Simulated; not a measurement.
# Ca2MgWO6: band edges up the ladder, part 3 of 4

The task, for Ca2MgWO6: read the levels at named points of the zone under several functionals.

DFT PBE+U, scalar-relativistic, plane waves, PAW. The steps go on from the part before. Steps at another level of theory say so in their titles or inputs.

## 6. The run at r2SCAN

File input.yaml:

```yaml
crystal:
  lattice:
    - [5.450652682, 0.0, 0.0032495413]
    - [0.0, 5.613913144, 0.0]
    - [-5.4335694842, 0.0, 7.7811347146]
  atoms:
    - { symbol: Ca, position: [0.7646240962, 0.9489100545, 0.7524213482] }
    - { symbol: Ca, position: [0.2353759038, 0.4489100545, 0.7475786518] }
    - { symbol: Ca, position: [0.2353759038, 0.0510899455, 0.2475786518] }
    - { symbol: Ca, position: [0.7646240962, 0.5510899455, 0.2524213482] }
    - { symbol: Mg, position: [0.0, 0.5, 0.0] }
    - { symbol: Mg, position: [0.0, 0.0, 0.5] }
    - { symbol: W, position: [0.5, 0.0, 0.0] }
    - { symbol: W, position: [0.5, 0.5, 0.5] }
    - { symbol: O, position: [0.1690874042, 0.1944033507, 0.9551812999] }
    - { symbol: O, position: [0.8309125958, 0.6944033507, 0.5448187001] }
    - { symbol: O, position: [0.8309125958, 0.8055966493, 0.0448187001] }
    - { symbol: O, position: [0.1690874042, 0.3055966493, 0.4551812999] }
    - { symbol: O, position: [0.2578089313, 0.7168551925, 0.9485822343] }
    - { symbol: O, position: [0.7421910687, 0.2168551925, 0.5514177657] }
    - { symbol: O, position: [0.7421910687, 0.2831448075, 0.0514177657] }
    - { symbol: O, position: [0.2578089313, 0.7831448075, 0.4485822343] }
    - { symbol: O, position: [0.6475542847, 0.9695240926, 0.2394303463] }
    - { symbol: O, position: [0.3524457153, 0.4695240926, 0.2605696537] }
    - { symbol: O, position: [0.3524457153, 0.0304759074, 0.7605696537] }
    - { symbol: O, position: [0.6475542847, 0.5304759074, 0.7394303463] }
basis:
  ecutwfc: 500
kpoints:
  mp_grid: { grid: [6, 4, 4] }
  band_path:
    path:
      - [0.0, 0.0, 0.0]
      - [0.0, 0.5, 0.0]
      - [0.0, 0.5, 0.5]
      - [0.0, 0.0, 0.5]
      - [-0.5, 0.0, 0.5]
      - [-0.5, 0.5, 0.5]
      - [-0.5, 0.5, 0.0]
      - [-0.5, 0.0, 0.0]
      - [0.40625, 0.0, 0.385417]
    npoints: 1
hamiltonian:
  xc: r2scan
scf:
  occupations: { method: gaussian, width: 0.02 }
  n_extra_bands: 13
output:
  forces: true
  stress: true
  eigenvalues: true
  write_density: true
  write_potential: true
  elf: true
  volumetric_format: npy
```

On the command line:

```
$ dft run input.yaml --threads 4 --pin off --max-ram 10240MiB --backend cpu --events-out ev --progress --plain --runs-dir out
```

The log of the run:

```text
Warning: RAYON_NUM_THREADS=4 ignored (pool sized by the plan → 4); use --threads N
scf.n_extra_bands = 13 over 80 filled bands (N_el = 160.0): the run solves 93 bands
Engine: dft, x86_64-unknown-linux-gnu
Pseudopotentials: kind: paw
Pseudopotential: Ca, paw, valence charge 10, recommended cutoff 500 eV (meta_gga), Ca.paw
Pseudopotential: Mg, paw, valence charge 10, recommended cutoff 500 eV (meta_gga), Mg.paw
Pseudopotential: W, paw, valence charge 14, recommended cutoff 500 eV (meta_gga), W.paw
Pseudopotential: O, paw, valence charge 6, recommended cutoff 500 eV (meta_gga), O.paw
Functional definition: r2SCAN
  parameter k0 = 0.174
  parameter k1 = 0.065
  parameter a1 = 4.9479
  exchange = r2scan_x(k0 = k0, k1 = k1, a1 = a1)
  correlation = r2scan_c
Crystal: 20 atoms, lattice volume = 238.198 Å³
Basis set: ecut = 500 eV, 6031 PW (Γ), exchange–correlation on 160×180×288 points (64 copies of the dense FFT grid, shifted against one another)
Bands: 93, of which v1, the nominal top of the filled ones, is band 80 counted from 1 (79 counted from 0)
Symmetry: 4 space group operations
Space group: P21/c (ITA 14), of the structure as read, at distance tolerance 6.2e-5 Å
k-points: 42 of 96
Non-local potential: Ca, projectors of the file, l = 0: 3, l = 1: 2, l = 2: 2
Non-local potential: Mg, projectors of the file, l = 0: 3, l = 1: 2, l = 2: 1
Non-local potential: W, projectors of the file, l = 0: 3, l = 1: 2, l = 2: 2, l = 3: 1
Non-local potential: O, projectors of the file, l = 0: 2, l = 1: 2, l = 2: 1
PAW form: soft (Blöchl's): semilocal exchange-correlation on the pseudo side does not see the compensation charge
PAW frozen core: Ca, regenerated for the run's functional (the file was generated under x = pbe(κ = 0.804, μ = 0.2195149727645171), c = pbe(β = 0.06672455060314922))
PAW frozen core: Mg, regenerated for the run's functional (the file was generated under x = pbe(κ = 0.804, μ = 0.2195149727645171), c = pbe(β = 0.06672455060314922))
PAW frozen core: W, regenerated for the run's functional (the file was generated under x = pbe(κ = 0.804, μ = 0.2195149727645171), c = pbe(β = 0.06672455060314922))
PAW frozen core: O, regenerated for the run's functional (the file was generated under x = pbe(κ = 0.804, μ = 0.2195149727645171), c = pbe(β = 0.06672455060314922))
PAW one-centre angular grid: Ca, 302 points (default); XC on 160 Gauss nodes
PAW one-centre angular grid: Mg, 302 points (default); XC on 224 Gauss nodes
PAW one-centre angular grid: W, 590 points (default); XC on 160 Gauss nodes
PAW one-centre angular grid: O, 302 points (default); XC on 160 Gauss nodes
Initial density: superposition of atomic densities (neutral atoms: chi_scale 0, normalization atom), corrected by the library's trained network
Initial wavefunctions: pseudopotential atomic-orbital guess
Functional: x = r2scan, c = r2scan; τ floored in thin density (d = 2e-4 eV/Å³)
SCF iter   1: F=—  HF=-38785.569117 eV  |F-HF|=—  |Δ(HF+E_count)|=         —  Δρ=1.03e-2  dr2=3.20e-1  dr2_τ=9.53e-1  ethr=1.77e-3  ⟨swp⟩=9.7  Hψ=17490  notcnv=0  defer=6
preconditioner: auto → Resta (q_TF=auto, 2.553 Å⁻¹)  ε∞=4.2  [insulator: Δε(μ)=3.935 eV  Ē_g=14.825 eV  σ=0.020 eV  W_gap=1.00  n_scr=62 (ndim 8)  ℏωp=26.4 eV  f_vac=0.005  D(μ)=0.00/eV (n_scr^D=0)  ε∞_Penn≈4.2]
SCF iter   2: F=—  HF=-38786.046346 eV  |F-HF|=—  |Δ(HF+E_count)|=   4.77e-1  Δρ=5.13e-3  dr2=2.75e-2  dr2_τ=1.72e-2  ethr=2.00e-4  ⟨swp⟩=3.0  Hψ=7013  notcnv=0  defer=294
SCF iter   3: F=—  HF=-38786.045460 eV  |F-HF|=—  |Δ(HF+E_count)|=   8.86e-4  Δρ=2.46e-3  dr2=9.10e-3  dr2_τ=6.24e-4  ethr=1.72e-5  ⟨swp⟩=2.0  Hψ=6040  notcnv=0  defer=294
SCF iter   4: F=—  HF=-38786.044562 eV  |F-HF|=—  |Δ(HF+E_count)|=   8.98e-4  Δρ=5.34e-4  dr2=3.80e-4  dr2_τ=7.53e-5  ethr=5.69e-6  ⟨swp⟩=2.0  Hψ=6395  notcnv=0  defer=294
SCF iter   5: F=—  HF=-38786.044588 eV  |F-HF|=—  |Δ(HF+E_count)|=   2.53e-5  Δρ=1.24e-4  dr2=3.21e-5  dr2_τ=5.14e-6  ethr=2.37e-7  ⟨swp⟩=2.0  Hψ=5628  notcnv=0  defer=294
SCF iter   6: F=—  HF=-38786.044338 eV  |F-HF|=—  |Δ(HF+E_count)|=   2.50e-4  Δρ=5.16e-5  dr2=5.52e-6  dr2_τ=7.86e-7  ethr=2.01e-8  ⟨swp⟩=2.0  Hψ=5640  notcnv=0  defer=294
SCF iter   7: F=—  HF=-38786.044338 eV  |F-HF|=—  |Δ(HF+E_count)|=   1.95e-7  Δρ=2.34e-5  dr2=1.09e-6  dr2_τ=1.76e-7  ethr=3.45e-9  ⟨swp⟩=2.0  Hψ=5716  notcnv=0  defer=294
SCF iter   8: F=-38786.044338 eV  HF=-38786.044338 eV  |F-HF|=3.20e-9  |Δ(HF+E_count)|=  8.59e-10  Δρ=5.09e-6  dr2=6.42e-8  dr2_τ=3.64e-9  ethr=6.25e-11  ⟨swp⟩=16.4  Hψ=32932  notcnv=0
SCF 1 converged in 8 iterations: F = -38786.044338 eV  dr2 = 6.42e-8
NSCF: frozen V_eff on 9 k-points
SCF converged after 8 iterations
Free energy (F): -38786.044338 eV
Harris-Foulkes:  -38786.044338 eV  (|F-HF|=3.20e-9)
Internal energy: -38786.044338 eV  (E = F + TS)
E sigma→0 (E₀):  -38786.044338 eV
Fermi energy:    9.634823 eV
--- Per-component energies (eV) ---
  E_band       = -1646.260936
  E_kinetic    = 4284.408607
  E_local      = -11165.691511  (includes V_loc(G=0)·N_el)
  E_nonlocal   = 1003.546616
  E_hartree    = 3880.239758
  E_xc         = -1989.163236
  E_vxc        = -2655.164530  (∫ρ·V_xc dr)
  E_paw        = -23149.333566  (= ΣΔE_a)
  E_vpaw       = -1035.184616  (= ΣTr[D̂ρ^β])
  E_aug_tail   = 0.012122  (compensation charges beyond the density's cutoff)
  E_vtau       = 161.320768  (kinetic-family band-sum trace: ∫τ·v_τ [+ j·A + Jᵃ·Aᵃ] dr)
  E_ewald      = -11647.568862
  E_core_change = -2.494266  (= ΣΔE_core)
  E_smearing   = -0.000000  (= −TS)
  E_closure    = -0.000000  (closes the sum)
  Σ components = -38786.044338   (vs F -38786.044338, Δ=0.00e0)
--- Forces (eV/Å), atoms counted from 1 ---
  atom   1  Ca     0.00472586    -0.03406236     0.00506730
  atom   2  Ca    -0.00472586    -0.03406236    -0.00506730
  atom   3  Ca    -0.00472586     0.03406236    -0.00506730
  atom   4  Ca     0.00472586     0.03406236     0.00506730
  atom   5  Mg     0.00000000     0.00000000    -0.00000000
  atom   6  Mg     0.00000000     0.00000000     0.00000000
  atom   7  W      0.00000000    -0.00000000    -0.00000000
  atom   8  W      0.00000000     0.00000000     0.00000000
  atom   9  O      0.25887753    -0.13934225     0.09224193
  atom  10  O     -0.25887753    -0.13934225    -0.09224193
  atom  11  O     -0.25887753     0.13934225    -0.09224193
  atom  12  O      0.25887753     0.13934225     0.09224193
  atom  13  O      0.12802933     0.25852530     0.09343200
  atom  14  O     -0.12802933     0.25852530    -0.09343200
  atom  15  O     -0.12802933    -0.25852530    -0.09343200
  atom  16  O      0.12802933    -0.25852530     0.09343200
  atom  17  O      0.13367088     0.04749050    -0.27743481
  atom  18  O     -0.13367088     0.04749050     0.27743481
  atom  19  O     -0.13367088    -0.04749050     0.27743481
  atom  20  O      0.13367088    -0.04749050    -0.27743481
  max |Σ_I F_I| component: 5.55e-17 eV/Å
--- Stress (GPa, compression-positive) ---
       -5.074710       0.000000      -0.051226
        0.000000      -5.067603      -0.000000
       -0.051230      -0.000000      -5.229580
  P = ⅓ Tr σ = -5.1240 GPa (-51.240 kbar)
--- Band table (eV; the first three rows and the last of 42) ---
  k-point 0: bands = ["-68.2228", "-68.2228", "-67.1140", "-67.1140", "-32.2343", "-32.2340", "-32.2269", "-32.2268", "-32.2235", "-32.2234", "-31.7698", "-31.7617", "-31.7496", "-31.7489", "-31.7228", "-31.7228", "-31.3267", "-31.3119", "-31.3091", "-31.3048", "-12.0218", "-11.8438", "-11.8269", "-11.8210", "-11.7835", "-11.6438", "-11.5633", "-11.5309", "-11.4977", "-11.4923", "-11.4879", "-11.4646", "-10.3595", "-9.5788", "-9.4057", "-9.2817", "-9.2056", "-9.1364", "-8.9876", "-8.8451", "-8.7872", "-8.7518", "-8.5479", "-8.4767", "2.6666", "3.1701", "3.3550", "3.7321", "3.8004", "3.8352", "4.0342", "4.1069", "4.1405", "4.3226", "4.5223", "4.6069", "4.9730", "5.2768", "5.3194", "5.4109", "5.5413", "5.6922", "5.9854", "6.2807", "6.5322", "6.5596", "6.9076", "7.0316", "7.0690", "7.1646", "7.1694", "7.3747", "7.4302", "7.5172", "7.5183", "7.5501", "7.6003", "7.6102", "7.6528", "7.6810", "11.4989", "11.6511", "11.7767", "11.8050", "12.0056", "12.3837", "14.6855", "15.4005", "15.4020", "15.4323", "15.6573", "15.6884", "15.8078"]
  k-point 1: bands = ["-68.2228", "-68.2228", "-67.1140", "-67.1140", "-32.2342", "-32.2340", "-32.2268", "-32.2268", "-32.2234", "-32.2233", "-31.7686", "-31.7629", "-31.7495", "-31.7491", "-31.7229", "-31.7229", "-31.3241", "-31.3116", "-31.3108", "-31.3059", "-11.9727", "-11.8454", "-11.8339", "-11.8088", "-11.7928", "-11.6492", "-11.6117", "-11.5285", "-11.5103", "-11.4970", "-11.4876", "-11.4772", "-10.2293", "-9.6297", "-9.4881", "-9.3076", "-9.2170", "-9.1791", "-8.8970", "-8.8043", "-8.7740", "-8.7333", "-8.5676", "-8.5040", "2.8044", "3.2660", "3.4226", "3.7167", "3.7524", "3.8930", "3.9088", "4.0562", "4.0890", "4.1698", "4.3637", "4.4362", "5.1227", "5.3352", "5.4625", "5.4679", "5.5412", "5.9036", "6.1082", "6.1966", "6.5176", "6.5408", "6.8571", "6.8682", "6.9687", "7.1792", "7.2546", "7.3938", "7.4357", "7.4589", "7.5009", "7.5394", "7.5806", "7.5980", "7.6595", "7.6896", "11.5609", "11.6752", "11.8090", "11.8571", "11.9996", "12.2819", "14.9893", "15.4008", "15.4114", "15.4221", "15.6358", "15.7858", "15.8291"]
  k-point 2: bands = ["-68.2228", "-68.2228", "-67.1140", "-67.1140", "-32.2341", "-32.2341", "-32.2268", "-32.2268", "-32.2233", "-32.2233", "-31.7658", "-31.7658", "-31.7494", "-31.7494", "-31.7230", "-31.7230", "-31.3178", "-31.3178", "-31.3084", "-31.3084", "-11.8561", "-11.8561", "-11.8376", "-11.8376", "-11.7744", "-11.7744", "-11.5545", "-11.5545", "-11.5147", "-11.5147", "-11.4870", "-11.4870", "-9.9342", "-9.9342", "-9.4009", "-9.4009", "-9.2181", "-9.2181", "-8.8080", "-8.8080", "-8.7257", "-8.7257", "-8.5640", "-8.5640", "3.1527", "3.1527", "3.5759", "3.5759", "3.7487", "3.7487", "4.0149", "4.0149", "4.0785", "4.0785", "4.2116", "4.2116", "5.3679", "5.3679", "5.4435", "5.4435", "5.7377", "5.7377", "6.4138", "6.4138", "6.5588", "6.5588", "6.7260", "6.7260", "6.8711", "6.8711", "7.3351", "7.3351", "7.3963", "7.3963", "7.5337", "7.5337", "7.6321", "7.6321", "7.6918", "7.6918", "11.6489", "11.6489", "11.9169", "11.9169", "12.0568", "12.0568", "15.4037", "15.4037", "15.5128", "15.5128", "15.6529", "15.6529", "15.9755"]
  k-point 41: bands = ["-68.2228", "-68.2228", "-67.1140", "-67.1140", "-32.2342", "-32.2342", "-32.2270", "-32.2270", "-32.2234", "-32.2234", "-31.7668", "-31.7668", "-31.7519", "-31.7519", "-31.7228", "-31.7228", "-31.3133", "-31.3133", "-31.3088", "-31.3088", "-12.0767", "-12.0767", "-11.8276", "-11.8276", "-11.7492", "-11.7492", "-11.5344", "-11.5344", "-11.4870", "-11.4870", "-11.4587", "-11.4587", "-9.6000", "-9.6000", "-9.4246", "-9.4246", "-9.2967", "-9.2967", "-8.9931", "-8.9931", "-8.6144", "-8.6144", "-8.5451", "-8.5451", "2.6855", "2.6855", "3.3651", "3.3651", "4.0417", "4.0417", "4.3120", "4.3120", "4.5307", "4.5307", "4.6540", "4.6540", "5.2599", "5.2599", "5.3508", "5.3508", "5.6809", "5.6809", "6.0359", "6.0359", "6.2720", "6.2720", "6.5011", "6.5011", "6.8283", "6.8283", "7.1628", "7.1628", "7.2578", "7.2578", "7.4015", "7.4015", "7.4505", "7.4505", "7.7002", "7.7002", "11.5771", "11.5771", "12.0518", "12.0518", "12.3829", "12.3829", "15.4532", "15.4532", "15.6809", "15.6809", "15.9927", "15.9927", "16.0133"]
```

Wall time 60 s (4 threads of Intel Xeon at 2.70GHz, shared host); peak memory 1.9 GiB.

Levels at named points, in eV from the top of the last band filled by count:

```
point  band 78  band 79  band 80  band 81  band 82  band 83
    Γ    -0.17    -0.13    -0.10     3.72     3.87     4.00
    Z    -0.28    -0.05    -0.05     4.11     4.11     4.17
    D    -0.29    -0.12    -0.12     4.03     4.03     4.12
    B    -0.15    -0.09    -0.09     3.87     3.87     4.14
    A    -0.21    -0.07    -0.07     4.00     4.00     4.20
    E    -0.33    -0.08    -0.08     3.80     3.80     4.27
  C_2    -0.23    -0.08    -0.08     4.04     4.04     4.24
  Y_2    -0.25    -0.09    -0.02     3.88     3.98     4.05
 top*    -0.22    -0.17     0.00     3.92     4.00     4.11
```

* Points where the relaxation's level has its edges, typed into the path; another level's edges can lie beside them.

(Continued in part 4 of 4.)
